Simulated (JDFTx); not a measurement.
A run of JDFTx 1.7.0 (patched build):

The input Si2N3.in:

```
lattice \
    8.7295860533     8.7295860533     0.0000000000 \
   -5.2281975546     5.2281975546     0.0000000000 \
    0.0000000000     0.0000000000     9.3481198700
coords-type Cartesian
ion Si     3.0885878671    -1.5992837258     4.7406947357 1
ion Si    14.3571565648    -1.5992837258     4.7406947357 1
ion Si    14.3571565648     1.6098048460     0.0666348007 1
ion Si     3.0885878671     1.6098048460     0.0666348007 1
ion N      3.8887941022    -1.2422396584     1.5628948670 1
ion N     13.5569503296    -1.2422396584     1.5628948670 1
ion N     13.5569503296     1.2527607786     6.2369548021 1
ion N      3.8887941022     1.2527607786     6.2369548021 1
ion N      8.7228722159    -2.8941305014     0.2370977665 1
ion N      8.7900109385     2.8520460206     4.8364523885 1

ion-species pseudo/Si.upf
ion-species pseudo/N.upf
elec-cutoff 42 336
elec-ex-corr gga-PBE
kpoint-folding 3 3 3
elec-smearing Fermi 0.0018374661
elec-n-bands 31
electronic-SCF nIterations 100 energyDiffThreshold 1e-09
electronic-minimize nIterations 30 energyDiffThreshold 1e-7
converge-empty-states yes
forces-output-coords Cartesian

dump-name run.$VAR
dump End Ecomponents EigStats BandEigs Kpoints Forces Stress
```

Potentials or basis: PseudoDojo-SR-PBE-0.5-standard with smoothed tails.

The run is started by

```bash
$ jdftx -c 1 -i Si2N3.in -o Si2N3.out
```

Hardware: 1 thread of Arm Neoverse V1, on a shared host.

**Question.** Estimate the wall time of this run.

**Answer.** It took 7.8 min on 1 thread of Arm Neoverse V1, with other jobs on the host, peak memory 0.46 GiB. Counts: scf iterations 19, bands 31, k points 14, plane waves 11098.
